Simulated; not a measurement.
**AlAs+ (quartet): wave-function methods side by side, cc-pVTZ**

How much of the correlation energy of AlAs+ (quartet) does each wave-function method recover here?

Program: an electronic-structure code, Gaussian basis. Level of theory: cc-pVTZ, core rule «outside noble gas», up to 19 orbitals frozen. These are calculated values, not measurements.

To be run: UHF; CCSD(T) on ROHF; CCSD(T) on UHF; BCCD(T) on ROHF; CISD as a restricted active space (open shells left free, so some higher excitations enter); CCSDT(Q) on ROHF; CCSDT(Q) on UHF; CASSCF and MRCISD+Q, 7 electrons in 8 orbitals; CASSCF and MRCISD+Q(relaxed), 7 electrons in 8 orbitals; CASSCF and NEVPT2, 7 electrons in 8 orbitals.

6 further runs of the same task are left out: 2 for a known fault of the program, 2 that didn't finish, 2 set aside as unsound or not needed. Runs told in other sessions of the task aren't counted.

## 1. The geometry

The geometry is a PBE0/def2-TZVP stationary point (not a proven minimum) of the parent state, kept for this charge and spin. No spin-orbit coupling is included. The filled d shell of As may be among the frozen orbitals whatever the setting's name suggests.

2 atoms, charge 1, spin multiplicity 4.

Atoms are counted from 1 here; the program's logs count them from 0.

Bond lengths: Al1–As2 2.491 Å.

Geometry (Å):

```xyz
2
charge 1, multiplicity 4
Al    0.0000    0.0000    0.0000
As    0.0000    0.0000    2.4912
```

In the tables R marks a restricted open-shell determinant and U an unrestricted one; 'valence' is the active space of 7 electrons in 8 orbitals; energies count from the table's Hartree-Fock row.

## 2. UHF

in.yaml

```yaml
crystal:
  periodic: [false, false, false]
  atoms:
    - {symbol: Al, position_ang: [0.000000, 0.000000, 0.000000]}
    - {symbol: As, position_ang: [0.000000, 0.000000, 2.491200]}
basis:
  gaussian: {orbitals: cc-pVTZ}
total_charge: 1
magnetization: {spin_polarized: true, initial_magnetization: 3}
hamiltonian: {xc: hf}
output: {orbitals: {seedname: orbitals}}
```

The run is started by

```console
dft run in.yaml --threads 1 --pin off --events-out ev --progress --plain --max-ram 2393MiB
```

Output:

```text
Functional definition: HF
  name "HF"
  cite "Fock, Z. Phys. 61, 126 (1930) doi:10.1007/BF01340294"
  parent pbe
  exchange = exact_x
  correlation = 0
510 factors; integrals over basis functions are off by at most 7.8e-4 eV
mean field evaluation 1: about -67371.9575 eV, gradient 1.0e1 eV
mean field evaluation 2: about -67371.9910 eV, gradient 1.0e1 eV
mean field evaluation 4: about -67372.9866 eV, gradient 1.4e0 eV
mean field evaluation 8: about -67373.0451 eV, gradient 1.9e-1 eV
mean field evaluation 16: about -67367.7576 eV, gradient 9.7e0 eV
mean field evaluation 32: about -67354.8170 eV, gradient 1.9e1 eV
mean field -67373.04641021 eV, -2475.9137884841 hartree, gradient 4.1e-5 eV, S^2 3.795495; 0 other end points of the search recorded, 0 dependent functions left out
reference -67373.04641021 eV, -2475.9137884841 hartree; 24, 21 occupied and 53, 56 virtual orbitals, 510 factors
Total energy: -67373.04641021 eV, -2475.9137884841 hartree
```

Wall time 2 s (1 thread of Arm Neoverse V1, shared host).

From the report: ⟨S²⟩ of the determinant 3.795 (pure quartet: 3.75).

## 3. CCSD(T) on ROHF

in.yaml

```yaml
crystal:
  periodic: [false, false, false]
  atoms:
    - {symbol: Al, position_ang: [0.000000, 0.000000, 0.000000]}
    - {symbol: As, position_ang: [0.000000, 0.000000, 2.491200]}
basis:
  gaussian: {orbitals: cc-pVTZ}
total_charge: 1
magnetization: {spin_polarized: false, initial_magnetization: 3}
correlation: {method: ccsd_t, electrons: outside_noble_gas}
output: {forces: true}
```

The command is unchanged.

Output, shortened:

```text
Functional definition: HF
  name "HF"
  cite "Fock, Z. Phys. 61, 126 (1930) doi:10.1007/BF01340294"
  parent pbe
[...]
510 factors; integrals over basis functions are off by at most 7.8e-4 eV
[...]
mean field -67372.82971927 eV, -2475.9058252392 hartree, gradient 3.0e-6 eV, S^2 3.750000; 4 other end points of the search recorded, 0 dependent functions left out
[...]
determinant -67372.82971927 eV, -2475.9058252392 hartree, with singles and doubles -67376.77574888 eV, -2476.0508391523 hartree
determinant -67369.39645638 eV, -2475.7796551549 hartree, with singles and doubles -67373.54022172 eV, -2475.9319357223 hartree
determinant -67369.36088672 eV, -2475.7783479939 hartree, with singles and doubles -67373.26545947 eV, -2475.9218383962 hartree
19 core orbitals not correlated: weight in the atoms' cores, before any rotation towards them, 1.000 or more for the frozen orbitals, at most 0.000 for the correlated occupied ones
reference -67372.82971927 eV, -2475.9058252392 hartree; 5, 2 occupied and 53, 56 virtual orbitals, 510 factors
second order -3.16398017 eV of doubles, -0.08575329 eV of singles
cycle   1  -3.88392847 eV  change   -2.2e-1 eV  update   2.1e-2
[...]
cycle  12  -3.89907599 eV  change   -3.0e-7 eV  update   6.4e-7
perturbative correction -0.16896437 eV, -0.0062093260 hartree
[...]
Total energy: -67376.89775963 eV, -2476.0553229649 hartree
Atom 0 at     0.000000     0.000000     0.000000 Å, force     0.000000    -0.000000    -0.723674 eV/Å
Atom 1 at     0.000000     0.000000     2.491200 Å, force    -0.000000    -0.000000     0.723674 eV/Å
Dipole moment:    -0.000000    -0.000000    -0.963937 e Å
```

Run time: 11 s. Hardware: 1 thread of Arm Neoverse V1, shared host; peak memory 0.27 GiB.

From the report: correlation -4.0680 eV; T1 0.031; largest double amplitude 0.08.

## 4. CCSD(T) on UHF

Changes to in.yaml since step 3:

```diff
@@ -8,3 +8,3 @@
 total_charge: 1
-magnetization: {spin_polarized: false, initial_magnetization: 3}
+magnetization: {spin_polarized: true, initial_magnetization: 3}
 correlation: {method: ccsd_t, electrons: outside_noble_gas}
```

Same command.

Output, shortened:

```text
Functional definition: HF
  name "HF"
  cite "Fock, Z. Phys. 61, 126 (1930) doi:10.1007/BF01340294"
  parent pbe
[...]
510 factors; integrals over basis functions are off by at most 7.8e-4 eV
[...]
mean field -67373.04641021 eV, -2475.9137884841 hartree, gradient 2.3e-6 eV, S^2 3.795495; 5 other end points of the search recorded, 0 dependent functions left out
determinant -67373.04641021 eV, -2475.9137884841 hartree, with singles and doubles -67376.78670016 eV, -2476.0512416046 hartree
determinant -67369.28895734 eV, -2475.7757046379 hartree, with singles and doubles -67372.63907401 eV, -2475.8988191548 hartree
19 core orbitals not correlated: weight in the atoms' cores, before any rotation towards them, 1.000 or more for the frozen orbitals, at most 0.000 for the correlated occupied ones
reference -67373.04641021 eV, -2475.9137884841 hartree; 5, 2 occupied and 53, 56 virtual orbitals, 510 factors
second order -3.01227739 eV of doubles, -0.00000000 eV of singles
cycle   1  -3.69074077 eV  change   -2.1e-1 eV  update   2.0e-2
[...]
cycle  12  -3.70165042 eV  change   -1.5e-7 eV  update   6.5e-7
perturbative correction -0.16327587 eV, -0.0060002775 hartree
[...]
Total energy: -67376.91133650 eV, -2476.0558219056 hartree
Atom 0 at     0.000000     0.000000     0.000000 Å, force    -0.000000    -0.000000    -0.739021 eV/Å
Atom 1 at     0.000000     0.000000     2.491200 Å, force     0.000000     0.000000     0.739021 eV/Å
Dipole moment:     0.000000    -0.000000    -0.961216 e Å
```

Wall time 12 s (1 thread of Arm Neoverse V1, shared host); peak memory 0.27 GiB.

From the report: ⟨S²⟩ of the determinant 3.795 (pure quartet: 3.75); correlation -3.8649 eV; T1 0.025; largest double amplitude 0.08.

## 5. BCCD(T) on ROHF

in.yaml

```yaml
crystal:
  periodic: [false, false, false]
  atoms:
    - {symbol: Al, position_ang: [0.000000, 0.000000, 0.000000]}
    - {symbol: As, position_ang: [0.000000, 0.000000, 2.491200]}
basis:
  gaussian: {orbitals: cc-pVTZ}
total_charge: 1
magnetization: {spin_polarized: false, initial_magnetization: 3}
correlation: {method: bccd_t, electrons: outside_noble_gas}
```

Same command.

Output, shortened:

```text
Functional definition: HF
  name "HF"
  cite "Fock, Z. Phys. 61, 126 (1930) doi:10.1007/BF01340294"
  parent pbe
[...]
510 factors; integrals over basis functions are off by at most 7.8e-4 eV
[...]
mean field -67372.82971927 eV, -2475.9058252392 hartree, gradient 3.0e-6 eV, S^2 3.750000; 4 other end points of the search recorded, 0 dependent functions left out
[...]
determinant -67372.82971927 eV, -2475.9058252392 hartree, with singles and doubles -67376.77574888 eV, -2476.0508391523 hartree
determinant -67369.39645638 eV, -2475.7796551549 hartree, with singles and doubles -67373.54022172 eV, -2475.9319357223 hartree
determinant -67369.36088672 eV, -2475.7783479939 hartree, with singles and doubles -67373.26545947 eV, -2475.9218383962 hartree
19 core orbitals not correlated: weight in the atoms' cores, before any rotation towards them, 1.000 or more for the frozen orbitals, at most 0.000 for the correlated occupied ones
reference -67372.82971927 eV, -2475.9058252392 hartree; 5, 2 occupied and 53, 56 virtual orbitals, 510 factors
second order -3.16398017 eV of doubles, -0.08575329 eV of singles
cycle   1  -3.88925934 eV  change   -2.3e-1 eV  update   2.2e-2
[...]
cycle  10  -3.89612244 eV  change   -2.0e-6 eV  update   7.5e-6
perturbative correction -0.17164621 eV, -0.0063078820 hartree
Total energy: -67376.89748793 eV, -2476.0553129800 hartree
```

It took 7.5 s on 1 thread of Arm Neoverse V1, shared host.

From the report: correlation -4.0678 eV; largest double amplitude 0.08.

## 6. CISD as a restricted active space (open shells left free, so some higher excitations enter)

Changes to in.yaml since step 5:

```diff
@@ -9,2 +9,2 @@
 magnetization: {spin_polarized: false, initial_magnetization: 3}
-correlation: {method: bccd_t, electrons: outside_noble_gas}
+correlation: {active_space: {ras: {orbitals: [2, 3, 53], electrons: 7, max_holes: 2, max_particles: 2}, fixed_orbitals: true}}
```

Launched as before.

Output:

```text
Functional definition: HF
  name "HF"
  cite "Fock, Z. Phys. 61, 126 (1930) doi:10.1007/BF01340294"
  parent pbe
  exchange = exact_x
  correlation = 0
510 factors; integrals over basis functions are off by at most 7.8e-4 eV
mean field evaluation 1: about -67372.1434 eV, gradient 1.0e1 eV
mean field evaluation 2: about -67372.1776 eV, gradient 1.0e1 eV
mean field evaluation 4: about -67372.8116 eV, gradient 9.2e-1 eV
mean field evaluation 8: about -67372.8236 eV, gradient 2.7e-1 eV
mean field evaluation 16: about -67372.8297 eV, gradient 3.0e-6 eV
mean field -67372.82971927 eV, -2475.9058252392 hartree, gradient 3.0e-6 eV, S^2 3.750000; 2 other end points of the search recorded, 0 dependent functions left out
reference -67372.82971927 eV, -2475.9058252392 hartree; 24, 21 occupied and 53, 56 virtual orbitals, 510 factors
state -67376.59721473 eV, -2476.0442781434 hartree
Total energy: -67376.59721473 eV, -2476.0442781434 hartree
```

It took 8 s on 1 thread of Arm Neoverse V1, shared host.

From the report: 40,578 determinants.

## 7. CCSDT(Q) on ROHF

Changes to in.yaml since step 6:

```diff
@@ -9,2 +9,2 @@
 magnetization: {spin_polarized: false, initial_magnetization: 3}
-correlation: {active_space: {ras: {orbitals: [2, 3, 53], electrons: 7, max_holes: 2, max_particles: 2}, fixed_orbitals: true}}
+correlation: {method: ccsdt_q, electrons: outside_noble_gas}
```

The command is unchanged.

Output, shortened:

```text
Functional definition: HF
  name "HF"
  cite "Fock, Z. Phys. 61, 126 (1930) doi:10.1007/BF01340294"
  parent pbe
[...]
845 factors; integrals over basis functions are off by at most 1.4e-7 eV
[...]
mean field -67372.82972440 eV, -2475.9058254275 hartree, gradient 2.3e-6 eV, S^2 3.750000; 4 other end points of the search recorded, 0 dependent functions left out
[...]
determinant -67372.82972440 eV, -2475.9058254275 hartree, with singles and doubles -67376.77575615 eV, -2476.0508394198 hartree
determinant -67369.39646346 eV, -2475.7796554153 hartree, with singles and doubles -67373.54077378 eV, -2475.9319560105 hartree
determinant -67369.36089204 eV, -2475.7783481895 hartree, with singles and doubles -67373.26549075 eV, -2475.9218395453 hartree
19 core orbitals not correlated: weight in the atoms' cores, before any rotation towards them, 1.000 or more for the frozen orbitals, at most 0.000 for the correlated occupied ones
reference -67372.82972440 eV, -2475.9058254275 hartree; 5, 2 occupied and 53, 56 virtual orbitals, 845 factors
second order -3.16398294 eV of doubles, -0.08575325 eV of singles
cycle   1  -3.70471039 eV  change   -4.5e-1 eV  update   7.7e-2
[...]
cycle  16  -4.09973694 eV  change    7.9e-7 eV  update   5.1e-7
perturbative correction -0.00813316 eV, -0.0002988881 hartree
Total energy: -67376.93759450 eV, -2476.0567868691 hartree
```

Wall time 49 s (1 thread of Arm Neoverse V1, shared host); peak memory 0.52 GiB.

From the report: correlation -4.1079 eV; T1 0.032; largest double amplitude 0.09.

(Continued in part 2 of 2.)
